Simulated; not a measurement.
# SrHI: one candidate structure, part 4 of 4

Where does SrHI go from the start given, structure reported for this formula (P4/nmm, No. 129)?

DFT PBE, scalar-relativistic, plane waves, PAW. The steps go on from the part before.

**5. Variant: occupations.method tetrahedron, ecutwfc left out, width left out**

File input.yaml:

```yaml
crystal:
  lattice:
    - [4.2914903577, 0.0, 0.0]
    - [0.0, 4.2914903577, 0.0]
    - [0.0, 0.0, 9.3279830765]
  atoms:
    - { symbol: Sr, position: [0.0, 0.5, 0.1396563285] }
    - { symbol: Sr, position: [0.5, 0.0, 0.8603436715] }
    - { symbol: H, position: [0.0, 0.0, 0.0] }
    - { symbol: H, position: [0.5, 0.5, 0.0] }
    - { symbol: I, position: [0.0, 0.5, 0.6925780653] }
    - { symbol: I, position: [0.5, 0.0, 0.3074219347] }
kpoints:
  mp_grid: { grid: [6, 6, 4] }
hamiltonian:
  xc: pbe
scf:
  occupations: { method: tetrahedron }
output:
  forces: true
  eigenvalues: true
  stress: true
relax:
  adjacent_minimum: "off"
  f_tol: 0.01
  max_steps: 80
  cell: { stress_tol: 0.05 }
```

Command:

```
dft run input.yaml --threads 1 --pin off --max-ram 2560MiB --backend cpu --events-out ev --progress --plain --runs-dir out
```

Log:

```text
Warning: relax: with tetrahedron occupations the Hellmann–Feynman forces and the energy need not agree along the walk (scf.occupations.method in the input reference, under Limitations); prefer a smearing scheme for the relaxation and re-run the relaxed geometry with tetrahedron occupations for the final energies/DOS
Warning: output.forces, output.stress, relax.cell or npt_langevin: where a Kohn–Sham band that disperses or a degenerate level is filled in part under the method tetrahedron, the forces or the stress that this run publishes need not agree with its energy (scf.occupations.method in the input reference, under Limitations); prefer a smearing scheme for the forces or the stress
Warning: RAYON_NUM_THREADS=1 ignored (pool sized by the plan → 1); use --threads N
band count auto-derived: 35 (N_el = 56.0; filled up to band 28; 34 by the electrons, moments and atoms)
Engine: dft, aarch64-unknown-linux-gnu
Pseudopotentials: kind: paw
Pseudopotential: Sr, paw, valence charge 10, recommended cutoff 420 eV (normal), Sr.paw
Pseudopotential: H, paw, valence charge 1, recommended cutoff 420 eV (normal), H.paw
Pseudopotential: I, paw, valence charge 17, recommended cutoff 420 eV (normal), I.paw
Functional definition: PBE
  parameter kappa = 0.804
  parameter beta = 0.06672455060314922
  exchange = pbe_x(kappa = kappa, mu = beta*pi^2/3)
  correlation = pbe_c(beta = beta)
Crystal: 6 atoms, lattice volume = 171.792 Å³
Basis set: ecut = 420 eV, 3351 PW (Γ), exchange–correlation on 60×60×128 points (8 copies of the dense FFT grid, shifted against one another)
Bands: 35, of which v1, the nominal top of the filled ones, is band 28 counted from 1 (27 counted from 0)
Symmetry: 16 space group operations
Space group: P4/nmm (ITA 129), of the structure as read, at distance tolerance 5.6e-5 Å
k-points: 30 of 144
Non-local potential: Sr, projectors of the file, l = 0: 3, l = 1: 2, l = 2: 2
Non-local potential: H, projectors of the file, l = 0: 2, l = 1: 1
Non-local potential: I, projectors of the file, l = 0: 2, l = 1: 2, l = 2: 2, l = 3: 2
PAW form: soft (Blöchl's): semilocal exchange-correlation on the pseudo side does not see the compensation charge
PAW one-centre angular grid: Sr, 110 points (default); XC on 64 Gauss nodes
PAW one-centre angular grid: H, 110 points (default); XC on 64 Gauss nodes
PAW one-centre angular grid: I, 590 points (default); XC on 64 Gauss nodes
Initial density: superposition of atomic densities (neutral atoms: chi_scale 0, normalization atom), corrected by the library's trained network
Initial wavefunctions: pseudopotential atomic-orbital guess
Functional: x = pbe(κ = 0.804, μ = 0.2195149727645171), c = pbe(β = 0.06672455060314922)
SCF iter   1: F=—  HF=-22153.098454 eV  |F-HF|=—  |Δ(HF+E_count)|=         —  Δρ=1.05e-3  dr2=2.83e-3  ethr=1.77e-3  ⟨swp⟩=13.5  Hψ=6412  notcnv=0  defer=1
preconditioner: auto → Resta (q_TF=auto, 2.263 Å⁻¹)  ε∞=2.5  [insulator: Δε(μ)=3.556 eV  Ē_g=13.202 eV  n_scr=38 (ndim 8)  ℏωp=16.0 eV  f_vac=0.098  ε∞_Penn≈2.5]
SCF iter   2: F=—  HF=-22153.100918 eV  |F-HF|=—  |Δ(HF+E_count)|=   2.46e-3  Δρ=5.79e-4  dr2=7.86e-4  ethr=5.06e-6  ⟨swp⟩=4.3  Hψ=2875  notcnv=0  defer=49
SCF iter   3: F=—  HF=-22153.101417 eV  |F-HF|=—  |Δ(HF+E_count)|=   4.99e-4  Δρ=2.03e-4  dr2=6.34e-5  ethr=1.40e-6  ⟨swp⟩=4.3  Hψ=1897  notcnv=0  defer=49
SCF iter   4: F=—  HF=-22153.101448 eV  |F-HF|=—  |Δ(HF+E_count)|=   3.05e-5  Δρ=7.95e-5  dr2=9.28e-6  ethr=1.13e-7  ⟨swp⟩=3.2  Hψ=2114  notcnv=0  defer=49
SCF iter   5: F=—  HF=-22153.101467 eV  |F-HF|=—  |Δ(HF+E_count)|=   1.95e-5  Δρ=1.87e-5  dr2=8.12e-7  ethr=1.66e-8  ⟨swp⟩=4.0  Hψ=1738  notcnv=0  defer=49
SCF iter   6: F=—  HF=-22153.101464 eV  |F-HF|=—  |Δ(HF+E_count)|=   2.66e-6  Δρ=5.05e-6  dr2=6.24e-8  ethr=1.45e-9  ⟨swp⟩=5.2  Hψ=2383  notcnv=0  defer=49
SCF iter   7: F=—  HF=-22153.101464 eV  |F-HF|=—  |Δ(HF+E_count)|=   3.12e-8  Δρ=1.64e-6  dr2=6.02e-9  ethr=1.11e-10  ⟨swp⟩=3.5  Hψ=2190  notcnv=0  defer=49
SCF iter   8: F=—  HF=-22153.101464 eV  |F-HF|=—  |Δ(HF+E_count)|=   6.26e-9  Δρ=3.56e-7  dr2=2.95e-10  ethr=1.08e-11  ⟨swp⟩=4.0  Hψ=2220  notcnv=0  defer=49
SCF iter   9: F=-22153.101464 eV  HF=-22153.101464 eV  |F-HF|=1.46e-11  |Δ(HF+E_count)|=  5.46e-10  Δρ=8.83e-8  dr2=1.71e-11  ethr=1.00e-12  ⟨swp⟩=6.0  Hψ=4028  notcnv=0
SCF 1 converged in 9 iterations: F = -22153.101464 eV  dr2 = 1.71e-11
relax step   1: F+E_penalty+E_count = -22153.10146450 eV  Δ(F+E_penalty+E_count) = +0.000e0 eV  max|allowed force component| = 3.623e-2 eV/Å  Δτ_max = 0.0000 Å  P = +0.118 GPa  Ω = 171.792 Å³  (9 SCF iters, accepted)
Crystal: 6 atoms, lattice volume = 172.645 Å³
Basis set: ecut = 420 eV, 3391 PW (Γ), exchange–correlation on 60×60×128 points (8 copies of the dense FFT grid, shifted against one another)
Initial density: handed on by an earlier stage of this run
Initial wavefunctions: those handed on with the density
iter 1 solved again at ethr=1.13e-5 eV; its pass at ethr=3.10e-3 eV (dr2=6.31e-3 eV) is discarded
SCF iter   1: F=—  HF=-22153.103772 eV  |F-HF|=—  |Δ(HF+E_count)|=         —  Δρ=1.06e-3  dr2=7.07e-3  ethr=1.13e-5  ⟨swp⟩=4.8  Hψ=6709  notcnv=0
preconditioner: auto → Resta (q_TF=auto, 2.262 Å⁻¹)  ε∞=2.5  [insulator: Δε(μ)=3.610 eV  Ē_g=13.215 eV  n_scr=38 (ndim 8)  ℏωp=16.0 eV  f_vac=0.098  ε∞_Penn≈2.5]
SCF iter   2: F=—  HF=-22153.102001 eV  |F-HF|=—  |Δ(HF+E_count)|=   1.77e-3  Δρ=3.77e-4  dr2=3.72e-4  ethr=1.13e-5  ⟨swp⟩=4.2  Hψ=2071  notcnv=0
SCF iter   3: F=—  HF=-22153.101895 eV  |F-HF|=—  |Δ(HF+E_count)|=   1.06e-4  Δρ=1.47e-4  dr2=3.49e-5  ethr=6.64e-7  ⟨swp⟩=4.2  Hψ=2131  notcnv=0
SCF iter   4: F=—  HF=-22153.101847 eV  |F-HF|=—  |Δ(HF+E_count)|=   4.80e-5  Δρ=3.83e-5  dr2=2.74e-6  ethr=6.24e-8  ⟨swp⟩=4.6  Hψ=2180  notcnv=0  defer=2
SCF iter   5: F=—  HF=-22153.101847 eV  |F-HF|=—  |Δ(HF+E_count)|=   9.53e-8  Δρ=9.05e-6  dr2=9.53e-8  ethr=4.88e-9  ⟨swp⟩=4.7  Hψ=2298  notcnv=0  defer=1
SCF iter   6: F=—  HF=-22153.101847 eV  |F-HF|=—  |Δ(HF+E_count)|=   8.59e-8  Δρ=1.39e-6  dr2=3.90e-9  ethr=1.70e-10  ⟨swp⟩=4.0  Hψ=1911  notcnv=0  defer=1
SCF iter   7: F=—  HF=-22153.101847 eV  |F-HF|=—  |Δ(HF+E_count)|=   1.68e-9  Δρ=3.24e-7  dr2=2.78e-10  ethr=6.97e-12  ⟨swp⟩=4.3  Hψ=2422  notcnv=0  defer=1
SCF iter   8: F=-22153.101847 eV  HF=-22153.101847 eV  |F-HF|=0.00e0  |Δ(HF+E_count)|=  1.96e-10  Δρ=7.97e-8  dr2=1.02e-11  ethr=1.00e-12  ⟨swp⟩=5.6  Hψ=3909  notcnv=0
SCF 2 converged in 8 iterations: F = -22153.101847 eV  dr2 = 1.02e-11
relax step   2: F+E_penalty+E_count = -22153.10184674 eV  Δ(F+E_penalty+E_count) = -3.822e-4 eV  max|allowed force component| = 4.658e-2 eV/Å  Δτ_max = 0.0161 Å  P = -0.012 GPa  Ω = 172.645 Å³  energy of the carried Pulay correction = -1.562e-4 eV  (8 SCF iters, accepted)
Crystal: 6 atoms, lattice volume = 172.719 Å³
Basis set: ecut = 420 eV, 3399 PW (Γ), exchange–correlation on 60×60×128 points (8 copies of the dense FFT grid, shifted against one another)
iter 1 solved again at ethr=7.38e-7 eV; its pass at ethr=3.10e-3 eV (dr2=4.13e-4 eV) is discarded
SCF iter   1: F=—  HF=-22153.102755 eV  |F-HF|=—  |Δ(HF+E_count)|=         —  Δρ=4.04e-4  dr2=4.91e-4  ethr=7.38e-7  ⟨swp⟩=5.3  Hψ=6850  notcnv=0
preconditioner: auto → Resta (q_TF=auto, 2.261 Å⁻¹)  ε∞=2.5  [insulator: Δε(μ)=3.602 eV  Ē_g=13.205 eV  n_scr=38 (ndim 8)  ℏωp=16.0 eV  f_vac=0.100  ε∞_Penn≈2.5]
SCF iter   2: F=—  HF=-22153.102648 eV  |F-HF|=—  |Δ(HF+E_count)|=   1.07e-4  Δρ=1.69e-4  dr2=4.17e-5  ethr=7.38e-7  ⟨swp⟩=4.1  Hψ=2102  notcnv=0
SCF iter   3: F=—  HF=-22153.102614 eV  |F-HF|=—  |Δ(HF+E_count)|=   3.46e-5  Δρ=6.70e-5  dr2=5.71e-6  ethr=7.45e-8  ⟨swp⟩=3.9  Hψ=1985  notcnv=0
SCF iter   4: F=—  HF=-22153.102621 eV  |F-HF|=—  |Δ(HF+E_count)|=   7.70e-6  Δρ=1.39e-5  dr2=3.52e-7  ethr=1.02e-8  ⟨swp⟩=4.3  Hψ=2112  notcnv=0
SCF iter   5: F=—  HF=-22153.102620 eV  |F-HF|=—  |Δ(HF+E_count)|=   1.93e-6  Δρ=3.20e-6  dr2=2.13e-8  ethr=6.29e-10  ⟨swp⟩=4.6  Hψ=2255  notcnv=0
SCF iter   6: F=—  HF=-22153.102620 eV  |F-HF|=—  |Δ(HF+E_count)|=   5.27e-8  Δρ=5.31e-7  dr2=7.88e-10  ethr=3.80e-11  ⟨swp⟩=4.7  Hψ=2122  notcnv=0
SCF iter   7: F=-22153.102620 eV  HF=-22153.102620 eV  |F-HF|=8.37e-11  |Δ(HF+E_count)|=   2.10e-9  Δρ=1.50e-7  dr2=4.24e-11  ethr=1.00e-12  ⟨swp⟩=6.0  Hψ=4438  notcnv=0
SCF 3 converged in 7 iterations: F = -22153.102620 eV  dr2 = 4.24e-11
relax step   3: F+E_penalty+E_count = -22153.10261957 eV  Δ(F+E_penalty+E_count) = -7.728e-4 eV  max|allowed force component| = 8.358e-3 eV/Å  Δτ_max = 0.0069 Å  P = -0.004 GPa  Ω = 172.719 Å³  energy of the carried Pulay correction = -1.697e-4 eV  (7 SCF iters, accepted)
[... 12 lines left out ...]
relax step   4: F+E_penalty+E_count = -22153.10308735 eV  Δ(F+E_penalty+E_count) = -4.678e-4 eV  max|allowed force component| = 1.009e-2 eV/Å  Δτ_max = 0.0086 Å  P = +0.006 GPa  Ω = 173.370 Å³  energy of the carried Pulay correction = -2.886e-4 eV  (8 SCF iters, accepted)
[... 13 lines left out ...]
relax step   5: F+E_penalty+E_count = -22153.10346788 eV  Δ(F+E_penalty+E_count) = -3.805e-4 eV  max|allowed force component| = 1.789e-2 eV/Å  Δτ_max = 0.0244 Å  P = +0.021 GPa  Ω = 174.948 Å³  energy of the carried Pulay correction = -5.745e-4 eV  (8 SCF iters, accepted)
[... 13 lines left out ...]
relax step   6: F+E_penalty+E_count = -22153.10354656 eV  Δ(F+E_penalty+E_count) = -7.868e-5 eV  max|allowed force component| = 1.395e-3 eV/Å  Δτ_max = 0.0158 Å  P = +0.006 GPa  Ω = 175.875 Å³  energy of the carried Pulay correction = -7.414e-4 eV  (8 SCF iters, accepted)
[... 12 lines left out ...]
relax step   7: F+E_penalty+E_count = -22153.10346076 eV  Δ(F+E_penalty+E_count) = +8.580e-5 eV  max|allowed force component| = 1.210e-3 eV/Å  Δτ_max = 0.0141 Å  P = +0.005 GPa  Ω = 176.793 Å³  energy of the carried Pulay correction = -9.057e-4 eV  (8 SCF iters, accepted)
Basis set: ecut = 420 eV, 3433 PW (Γ), exchange–correlation on 60×60×144 points (8 copies of the dense FFT grid, shifted against one another)
Initial wavefunctions: pseudopotential atomic-orbital guess (no wavefunctions were taken with the density)
iter 1 solved again at ethr=1.08e-6 eV; its pass at ethr=3.10e-3 eV (dr2=6.04e-4 eV) is discarded
SCF iter   1: F=—  HF=-22153.089068 eV  |F-HF|=—  |Δ(HF+E_count)|=         —  Δρ=5.11e-4  dr2=1.16e-5  ethr=1.08e-6  ⟨swp⟩=5.6  Hψ=9480  notcnv=0  defer=1
preconditioner: auto → Resta (q_TF=auto, 2.253 Å⁻¹)  ε∞=2.4  [insulator: Δε(μ)=3.734 eV  Ē_g=13.199 eV  n_scr=38 (ndim 8)  ℏωp=15.8 eV  f_vac=0.124  ε∞_Penn≈2.4]
SCF iter   2: F=—  HF=-22153.100042 eV  |F-HF|=—  |Δ(HF+E_count)|=   1.10e-2  Δρ=2.57e-4  dr2=2.59e-6  ethr=2.07e-8  ⟨swp⟩=4.9  Hψ=2357  notcnv=0  defer=1
SCF iter   3: F=—  HF=-22153.104450 eV  |F-HF|=—  |Δ(HF+E_count)|=   4.41e-3  Δρ=2.75e-5  dr2=1.09e-7  ethr=4.62e-9  ⟨swp⟩=4.7  Hψ=2166  notcnv=0
SCF iter   4: F=—  HF=-22153.104501 eV  |F-HF|=—  |Δ(HF+E_count)|=   5.07e-5  Δρ=2.77e-6  dr2=9.79e-9  ethr=1.94e-10  ⟨swp⟩=5.0  Hψ=2404  notcnv=0
SCF iter   5: F=—  HF=-22153.104501 eV  |F-HF|=—  |Δ(HF+E_count)|=   3.64e-7  Δρ=7.03e-7  dr2=1.48e-9  ethr=1.75e-11  ⟨swp⟩=5.4  Hψ=2514  notcnv=0  defer=1
SCF iter   6: F=—  HF=-22153.104501 eV  |F-HF|=—  |Δ(HF+E_count)|=   6.13e-9  Δρ=2.32e-7  dr2=1.53e-10  ethr=2.65e-12  ⟨swp⟩=4.4  Hψ=2332  notcnv=0
SCF iter   7: F=-22153.104501 eV  HF=-22153.104501 eV  |F-HF|=2.91e-11  |Δ(HF+E_count)|=  3.13e-10  Δρ=5.80e-8  dr2=8.04e-12  ethr=1.00e-12  ⟨swp⟩=5.2  Hψ=3914  notcnv=0
SCF 8 converged in 7 iterations: F = -22153.104501 eV  dr2 = 8.04e-12
relax step   8: F+E_penalty+E_count = -22153.10450093 eV  Δ(F+E_penalty+E_count) = -1.040e-3 eV  max|allowed force component| = 1.357e-3 eV/Å  Δτ_max = 0.0000 Å  P = +0.007 GPa  Ω = 176.793 Å³  stress off target by 1.10e-2 GPa  SCF on the basis re-selected at this cell (its energy is not comparable with the rows above)  (7 SCF iters)
basis re-selected at this cell: Δ(F+E_penalty+E_count) = -1.040e-3 eV, ΔP = +0.002 GPa vs the last step (what re-selecting the basis moved, of the pressure what is left beyond the Pulay correction that the steps carried, after the strain that the cell walked since its last selection, with what the two solves' SCF thresholds leave and, on support functions, any second-order correction that the steps lacked; it is no measure of the basis error at this ecutwfc). The dense FFT grid was sized anew with the basis: this SCF ran on 30×30×72 points, the steps before it on 30×30×64, so part of this shift can come from that change (see relax.cell in the input reference). This SCF's stress stands 1.10e-2 GPa from its target on what of the cell is left free (relax.cell.stress_tol is 5.00e-2 GPa) and its largest allowed force component is 1.36e-3 eV/Å (relax.f_tol is 1.00e-2 eV/Å): within both
SCF converged after 7 iterations
Stability not checked: this state was not tested for a lower state beside it, because cold or Methfessel-Paxton smearing, or corrected tetrahedra, fill the levels in a way that the test cannot read (fill_not_monotonic; see scf.lower_state_search)
Free energy (F): -22153.104501 eV
Harris-Foulkes:  -22153.104501 eV  (|F-HF|=2.91e-11)
Internal energy: -22153.104501 eV  (E = F + TS)
E sigma→0 (E₀):  -22153.104501 eV
Fermi energy:    4.175819 eV
--- Per-component energies (eV) ---
  E_band       = -1021.870971
  E_kinetic    = 894.044968
  E_local      = -5826.111650  (includes V_loc(G=0)·N_el)
  E_nonlocal   = 225.736013
  E_hartree    = 2603.816894
  E_xc         = -621.346377
  E_vxc        = -605.260059  (∫ρ·V_xc dr)
  E_paw        = -15024.027358  (= ΣΔE_a)
  E_vpaw       = -917.911817  (= ΣTr[D̂ρ^β])
  E_aug_tail   = -0.002267  (compensation charges beyond the density's cutoff)
  E_ewald      = -4405.214723
  E_smearing   = -0.000000  (= −TS)
  E_closure    = -0.000000  (closes the sum)
  Σ components = -22153.104501   (vs F -22153.104501, Δ=0.00e0)
--- Forces (eV/Å), atoms counted from 1 ---
  atom   1  Sr    -0.00000000     0.00000000    -0.00135674
  atom   2  Sr     0.00000000     0.00000000     0.00135674
  atom   3  H      0.00000000     0.00000000     0.00000000
  atom   4  H     -0.00000000     0.00000000    -0.00000000
  atom   5  I      0.00000000     0.00000000    -0.00059663
  atom   6  I     -0.00000000     0.00000000     0.00059663
  max |Σ_I F_I| component: 2.17e-19 eV/Å
--- Stress (GPa, compression-positive) ---
        0.005275       0.000000       0.000000
        0.000000       0.005275      -0.000000
        0.000000      -0.000000       0.010957
  P = ⅓ Tr σ = 0.0072 GPa (0.072 kbar)
--- Band table (eV; the first three rows and the last of 30) ---
  k-point 0: bands = ["-39.2344", "-39.2344", "-39.2311", "-39.2311", "-39.2221", "-39.2221", "-39.2221", "-39.2221", "-39.2180", "-39.2180", "-29.5037", "-29.4812", "-11.6676", "-11.5090", "-11.4885", "-11.4885", "-11.4087", "-11.4087", "-7.0816", "-6.9746", "1.0262", "2.8954", "3.3803", "3.5553", "3.5918", "3.5918", "3.6782", "3.6782", "7.9745", "8.6493", "9.1812", "9.2132", "9.3233", "9.3233", "9.9111"]
  k-point 1: bands = ["-39.2344", "-39.2343", "-39.2311", "-39.2311", "-39.2221", "-39.2221", "-39.2221", "-39.2221", "-39.2180", "-39.2180", "-29.5037", "-29.4812", "-11.6674", "-11.5093", "-11.4885", "-11.4885", "-11.4087", "-11.4087", "-7.0678", "-6.9887", "1.0789", "2.5729", "3.3806", "3.5801", "3.5801", "3.6907", "3.6907", "3.9153", "7.9566", "8.5343", "8.8601", "9.3222", "9.3222", "9.4018", "9.9929"]
  k-point 2: bands = ["-39.2344", "-39.2343", "-39.2311", "-39.2311", "-39.2221", "-39.2221", "-39.2220", "-39.2220", "-39.2180", "-39.2180", "-29.5037", "-29.4812", "-11.6672", "-11.5096", "-11.4885", "-11.4885", "-11.4087", "-11.4087", "-7.0447", "-7.0121", "1.1413", "2.3493", "3.3807", "3.5706", "3.5706", "3.7009", "3.7009", "4.1758", "7.9393", "8.2579", "9.0594", "9.2120", "9.3211", "9.3211", "10.0811"]
  k-point 29: bands = ["-39.2346", "-39.2346", "-39.2303", "-39.2303", "-39.2222", "-39.2222", "-39.2221", "-39.2221", "-39.2177", "-39.2177", "-29.4817", "-29.4817", "-11.6441", "-11.6441", "-11.5356", "-11.5356", "-11.4926", "-11.4926", "-6.7311", "-6.7311", "2.1988", "2.1988", "2.3794", "2.3794", "3.0562", "3.0562", "3.0982", "3.0982", "8.3305", "8.3305", "9.4010", "9.4010", "10.5359", "10.5359", "11.6720"]
--- Relaxed structure (7 steps of the walk, 7 accepted, 1 SCFs on fresh bases) ---
  F+E_penalty+E_count = -22153.10450093 eV   max|allowed force component| = 1.357e-3 eV/Å   (the final SCF, on the basis selected at the relaxed cell)
  cell:  # Å, volume = 176.7934 Å³
    - [4.278635230159398, -5.575432349016956e-35, 0.0]
    - [-5.575432349016956e-35, 4.278635230159398, 0.0]
    - [0.0, 0.0, 9.657294321092003]
  atoms:
    - { symbol: Sr, position: [-2.107302852516003e-36, 0.5, 0.137236544943617] }
    - { symbol: Sr, position: [0.5, 1.8991290871894585e-37, 0.8627634550563831] }
    - { symbol: H, position: [1.135825280992161e-36, -3.3599976157967468e-37, 6.198994508423785e-20] }
    - { symbol: H, position: [0.5, 0.5, 6.198994508423803e-20] }
    - { symbol: I, position: [4.346083872606664e-37, 0.5, 0.6989956158356915] }
    - { symbol: I, position: [0.5, 1.4608685286073066e-38, 0.30100438416430864] }
```

It took 1.7 min on 1 thread of Arm Neoverse V2, shared host; peak memory 0.47 GiB.

```
    run     ending       energy change  pressure (GPa)  gap (eV)  force (eV/Å)  cycles     time
 step 4  converged                   0             0.0      3.73          0.00       -  1.7 min
variant  converged  0.0 meV/atom (σ→0)             0.0      3.73          0.00      63  1.7 min
```

Changing the smearing leaves the energy as it was (0.0 meV/atom).

**6. Results**

This closing draws on all 4 parts. Changes of volume or cell count from the first structure of part 1.

Formation energies count from the elements, computed with the same settings in runs not shown here.

| quantity | value |
| --- | --- |
| cell | a = 4.279 Å, b = 4.279 Å, c = 9.658 Å, α = 90.00°, β = 90.00°, γ = 90.00° |
| space group | P4/nmm (No. 129) |
| volume | 29.47 Å³/atom |
| gap on the mesh | 3.73 eV |
| formation energy from the elements | -1.183 eV/atom |

The space group stayed P4/nmm, and from the first guess the volume went from 26.91 to 29.47 Å³/atom. With -1.18 eV/atom it lies under the elements, which doesn't yet make it stable against other compounds of them. These runs have no spin-orbit coupling; with I it would split and shift bands.

These are semilocal Kohn-Sham gaps, which aren't the measured quantity. Such gaps usually fall short of the measured ones; spin-orbit coupling, left out here, narrows gaps with I, so the two errors partly cancel.
